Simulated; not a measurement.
# The indium atom (doublet): density functionals in def2-TZVPP, part 2 of 2


## Step 15: wB97M-V (unrestricted)

File in.yaml:

```yaml
crystal:
  periodic: [false, false, false]
  atoms:
    - {symbol: In, position_ang: [0.000000, 0.000000, 0.000000]}
basis:
  gaussian: {orbitals: def2-TZVPP}
magnetization: {spin_polarized: true, initial_magnetization: 1}
hamiltonian: {xc: {name: wB97M-V}}
output: {orbitals: {seedname: orbitals}}
```

Launch:

```sh
> dft run in.yaml --threads 1 --pin off --events-out ev --progress --plain --max-ram 2393MiB
```

The program printed:

```text
Functional definition: wB97M-V
  name "wB97M-V"
  cite "Mardirossian & Head-Gordon, J. Chem. Phys. 144, 214110 (2016) doi:10.1063/1.4952647"
  cite "Becke, J. Chem. Phys. 107, 8554 (1997) doi:10.1063/1.475007"
  cite "Vydrov & Van Voorhis, J. Chem. Phys. 133, 244103 (2010) doi:10.1063/1.3521275"
  # Of w^i u^j: cxij and so on, Table III.
  parameter omega = 0.3/bohr
  parameter cx = 0.15
  parameter cx01 = 1.007
  parameter cx10 = 0.259
  parameter css00 = 0.443
  parameter css04 = -1.437
  parameter css10 = -4.535
  parameter css20 = -3.390
  parameter css43 = 4.278
  parameter cos00 = 1.000
  parameter cos10 = 1.358
  parameter cos20 = 2.924
  parameter cos21 = -8.812
  parameter cos60 = -1.390
  parameter cos61 = 9.142
  parameter b = 6.0
  parameter c = 0.01
  gx(w, u) = 1 - cx + cx01*u + cx10*w
  gss(w, u) = css00 + css04*u^4 + css10*w + css20*w^2 + css43*w^4*u^3
  gos(w, u) = cos00 + cos10*w + (cos20 + cos21*u)*w^2 + (cos60 + cos61*u)*w^6
  exchange = spin_sum(e_x_unif_sr(omega)*gx(b97_w, b97_u_x)) + cx*exact_x_sr(omega) + exact_x_lr(omega)
  correlation = spin_sum(e_c_pw_mod_same_spin*gss(b97_w, b97_u_same))
      + integral(e_c_pw_mod_opposite_spin*gos(b97_w_opposite, b97_u_opposite)) + vv10(b, c)
400 factors; their error is unknown
87 factors; integrals over basis functions are off by at most 4.3e-5 eV
mean field evaluation 1: about -5171.7062 eV, gradient 2.3e0 eV
mean field evaluation 2: about -5171.7754 eV, gradient 7.8e-1 eV
mean field evaluation 4: about -5171.7862 eV, gradient 7.5e-2 eV
mean field evaluation 8: about -5171.8193 eV, gradient 4.0e-3 eV
mean field evaluation 16: about -5171.8192 eV, gradient 1.2e-1 eV
mean field -5171.81931118 eV, -190.0608541008 hartree, gradient 5.6e-5 eV, S^2 0.752936; 1 other end points of the search recorded, 0 dependent functions left out
reference -5171.81934255 eV, -190.0608552536 hartree; 11, 10 occupied and 39, 40 virtual orbitals, 400 factors
Total energy: -5171.81934255 eV, -190.0608552536 hartree
```

It took 2.5 s on 1 thread of Intel Xeon 6975P-C, shared host.

From the report: ⟨S²⟩ of the determinant 0.753 (pure doublet: 0.75).

## Step 16: HSE06 (unrestricted)

in.yaml: that of step 15 with these lines changed.

```diff
@@ -7,3 +7,2 @@
 magnetization: {spin_polarized: true, initial_magnetization: 1}
-hamiltonian: {xc: {name: wB97M-V}}
-output: {orbitals: {seedname: orbitals}}
+hamiltonian: {xc: {name: HSE06}}
```

Launched as before.

The program printed:

```text
Functional definition: HSE06
  name "HSE06"
  cite "Heyd, Scuseria & Ernzerhof, J. Chem. Phys. 118, 8207 (2003) doi:10.1063/1.1564060"
  cite "Krukau, Vydrov, Izmaylov & Scuseria, J. Chem. Phys. 125, 224106 (2006) doi:10.1063/1.2404663"
  cite "Heyd & Scuseria, J. Chem. Phys. 120, 7274 (2004) doi:10.1063/1.1668634"
  cite "Ernzerhof & Perdew, J. Chem. Phys. 109, 3313 (1998) doi:10.1063/1.476928"
  cite "Perdew, Burke & Ernzerhof, Phys. Rev. Lett. 77, 3865 (1996) doi:10.1103/PhysRevLett.77.3865"
  parent pbe
  parameter a = 0.25
  parameter omega = 0.11/bohr
  # The whole range is PBE's own exchange, as in plane waves. The composition of these papers is wPBEh.
  exchange = pbe_x - a*pbe_x_sr(omega) + a*exact_x_sr(omega)
  correlation = pbe_c
444 factors; their error is unknown
33 factors; integrals over basis functions are off by at most 9.2e-6 eV
mean field evaluation 1: about -5173.1403 eV, gradient 2.3e0 eV
mean field evaluation 2: about -5173.1768 eV, gradient 5.4e-1 eV
mean field evaluation 4: about -5173.1778 eV, gradient 6.6e-2 eV
mean field evaluation 8: about -5173.2345 eV, gradient 1.2e-3 eV
mean field evaluation 16: about -5173.2345 eV, gradient 1.9e-4 eV
mean field evaluation 32: about -5173.2345 eV, gradient 3.1e-4 eV
mean field -5173.23451646 eV, -190.1128619356 hartree, gradient 1.1e-5 eV, S^2 0.753165; 2 other end points of the search recorded, 0 dependent functions left out
reference -5173.23455009 eV, -190.1128631717 hartree; 11, 10 occupied and 39, 40 virtual orbitals, 444 factors
Total energy: -5173.23455009 eV, -190.1128631717 hartree
```

Run time: 1.3 s. Hardware: 1 thread of Intel Xeon 6975P-C, shared host.

From the report: ⟨S²⟩ of the determinant 0.753 (pure doublet: 0.75).

## Step 17: B2PLYP (unrestricted)

in.yaml: that of step 16 with these lines changed.

```diff
@@ -7,2 +7,3 @@
 magnetization: {spin_polarized: true, initial_magnetization: 1}
-hamiltonian: {xc: {name: HSE06}}
+hamiltonian: {xc: {name: B2PLYP}}
+correlation: {electrons: outside_noble_gas}
```

The command is unchanged.

The program printed:

```text
Functional definition: B2PLYP
  name "B2PLYP"
  cite "Grimme, J. Chem. Phys. 124, 034108 (2006) doi:10.1063/1.2148954"
  cite "Becke, Phys. Rev. A 38, 3098 (1988) doi:10.1103/PhysRevA.38.3098"
  cite "Lee, Yang & Parr, Phys. Rev. B 37, 785 (1988) doi:10.1103/PhysRevB.37.785"
  parameter a = 0.53
  parameter c = 0.27
  exchange = (1 - a)*b88_x + a*exact_x
  correlation = (1 - c)*lyp_c + c*(mp2_os + mp2_ss)
323 factors; integrals over basis functions are off by at most 1.3e-4 eV
mean field evaluation 1: about -5165.2801 eV, gradient 2.0e0 eV
mean field evaluation 2: about -5165.2799 eV, gradient 2.0e0 eV
mean field evaluation 4: about -5165.3373 eV, gradient 1.8e-1 eV
mean field evaluation 8: about -5165.3375 eV, gradient 5.7e-3 eV
mean field evaluation 16: about -5165.3375 eV, gradient 1.3e-6 eV
mean field -5165.33745104 eV, -189.8226501342 hartree, gradient 1.3e-6 eV, S^2 0.754694; 0 other end points of the search recorded, 0 dependent functions left out
9 core orbitals not correlated: weight in the atoms' cores, before any rotation towards them, 1.000 or more for the frozen orbitals, at most 0.000 for the correlated occupied ones
reference -5165.33755166 eV, -189.8226538318 hartree; 2, 1 occupied and 39, 40 virtual orbitals, 323 factors
second order -1.05966622 eV of doubles, -0.00000000 eV of singles
Total energy: -5165.62366154 eV, -189.8331681760 hartree
```

It took 0.72 s on 1 thread of Intel Xeon 6975P-C, shared host.

From the report: ⟨S²⟩ of the determinant 0.755 (pure doublet: 0.75).

## Step 18: PBE-QIDH (unrestricted)

in.yaml: that of step 17 with these lines changed.

```diff
@@ -7,3 +7,3 @@
 magnetization: {spin_polarized: true, initial_magnetization: 1}
-hamiltonian: {xc: {name: B2PLYP}}
+hamiltonian: {xc: {name: PBE-QIDH}}
 correlation: {electrons: outside_noble_gas}
```

Same command.

The program printed:

```text
Functional definition: PBE-QIDH
  name "PBE-QIDH"
  cite "Brémond, Sancho-García, Pérez-Jiménez & Adamo, J. Chem. Phys. 141, 031101 (2014) doi:10.1063/1.4890314"
  cite "Perdew, Burke & Ernzerhof, Phys. Rev. Lett. 77, 3865 (1996) doi:10.1103/PhysRevLett.77.3865"
  parameter a = 3^(-1/3)
  parameter c = 1/3
  exchange = (1 - a)*pbe_x + a*exact_x
  correlation = (1 - c)*pbe_c + c*(mp2_os + mp2_ss)
323 factors; integrals over basis functions are off by at most 1.3e-4 eV
mean field evaluation 1: about -5164.9132 eV, gradient 2.3e0 eV
mean field evaluation 2: about -5164.9131 eV, gradient 2.3e0 eV
mean field evaluation 4: about -5165.0171 eV, gradient 1.8e-1 eV
mean field evaluation 8: about -5165.0172 eV, gradient 1.5e-2 eV
mean field evaluation 16: about -5165.0172 eV, gradient 2.6e-6 eV
mean field -5165.01720660 eV, -189.8108813681 hartree, gradient 2.6e-6 eV, S^2 0.757538; 0 other end points of the search recorded, 0 dependent functions left out
9 core orbitals not correlated: weight in the atoms' cores, before any rotation towards them, 1.000 or more for the frozen orbitals, at most 0.000 for the correlated occupied ones
reference -5165.01721698 eV, -189.8108817496 hartree; 2, 1 occupied and 39, 40 virtual orbitals, 323 factors
second order -0.95804827 eV of doubles, -0.00000000 eV of singles
Total energy: -5165.33656640 eV, -189.8226176244 hartree
```

Wall time 0.66 s (1 thread of Intel Xeon 6975P-C, shared host).

From the report: ⟨S²⟩ of the determinant 0.758 (pure doublet: 0.75).

## Step 19: RPA-PBE

File in.yaml:

```yaml
crystal:
  periodic: [false, false, false]
  atoms:
    - {symbol: In, position_ang: [0.000000, 0.000000, 0.000000]}
basis:
  gaussian: {orbitals: def2-TZVPP}
magnetization: {spin_polarized: true, initial_magnetization: 1}
hamiltonian: {xc: {name: PBE}}
correlation: {method: rpa, electrons: outside_noble_gas}
```

The command is unchanged.

The program printed:

```text
Functional definition: PBE
  name "PBE"
  cite "Perdew, Burke & Ernzerhof, Phys. Rev. Lett. 77, 3865 (1996) doi:10.1103/PhysRevLett.77.3865"
  parent pbe
  parameter kappa = 0.804
  parameter beta = 0.06672455060314922
  exchange = pbe_x(kappa = kappa, mu = beta*pi^2/3)
  correlation = pbe_c(beta = beta)
323 factors; integrals over basis functions are off by at most 1.3e-4 eV
mean field evaluation 1: about -5173.2939 eV, gradient 3.6e0 eV
mean field evaluation 2: about -5173.2915 eV, gradient 3.6e0 eV
mean field evaluation 4: about -5173.3554 eV, gradient 5.3e-1 eV
mean field evaluation 8: about -5173.3566 eV, gradient 2.7e-4 eV
mean field evaluation 16: about -5173.3025 eV, gradient 2.7e0 eV
mean field evaluation 32: about -5173.3566 eV, gradient 2.8e-6 eV
mean field -5173.35658966 eV, -190.1173480429 hartree, gradient 5.3e-7 eV, S^2 0.751805; 3 other end points of the search recorded, 0 dependent functions left out
9 core orbitals not correlated: weight in the atoms' cores, before any rotation towards them, 0.999 or more for the frozen orbitals, at most 0.001 for the correlated occupied ones
reference -5148.29178344 eV, -189.1962334041 hartree; 2, 1 occupied and 39, 40 virtual orbitals, 323 factors
Total energy: -5150.59564065 eV, -189.2808985948 hartree
```

It took 1.2 s on 1 thread of Intel Xeon 6975P-C, shared host.

From the report: ⟨S²⟩ of the determinant 0.752 (pure doublet: 0.75).

## Step 20: Side by side

| functional | energy (eV) | ⟨S²⟩ | time |
| --- | --- | --- | --- |
| SPW92 | -5164.4273 | 0.751 | 0.57 s |
| PBE | -5173.3566 | 0.752 | 1.1 s |
| BLYP | -5172.3661 | 0.751 | 1.1 s |
| revPBE | -5174.8062 | 0.752 | 0.99 s |
| r2SCAN | -5175.1015 | 0.755 | 2.2 s |
| B97M-V | -5173.1847 | 0.751 | 2.3 s |
| PBE0 | -5173.2649 | 0.753 | 0.84 s |
| B3LYP | -5175.2420 | 0.752 | 0.82 s |
| r2SCANh | -5174.7406 | 0.756 | 1.9 s |
| r2SCAN0 | -5174.2087 | 0.756 | 1 s |
| BHLYP | -5171.2520 | 0.754 | 0.48 s |
| CAM-B3LYP | -5172.6830 | 0.753 | 0.51 s |
| wB97X-V | -5172.4783 | 0.754 | 1.4 s |
| wB97M-V | -5171.8193 | 0.753 | 2.5 s |
| HSE06 | -5173.2346 | 0.753 | 1.3 s |
| B2PLYP | -5165.6237 | 0.755 | 0.72 s |
| PBE-QIDH | -5165.3366 | 0.758 | 0.66 s |
| RPA-PBE | -5150.5956 | 0.752 | 1.2 s |

Orbital levels of the runs that wrote orbitals: PBE HOMO -2.81, LUMO -2.61 eV; PBE0 HOMO -3.58, LUMO -1.91 eV; wB97M-V HOMO -5.26, LUMO -0.29 eV.

## Step 21: Outcome

What follows sums up all 2 parts.

| quantity | value |
| --- | --- |
| spread of total energies | 24.6 eV |
| quickest, slowest | BHLYP 0.48 s, wB97M-V 2.5 s |

**Reading.** Total energies of different functionals can't be ranked; only differences within one functional count. These atomic energies are the zero for atomisation energies at the same level.
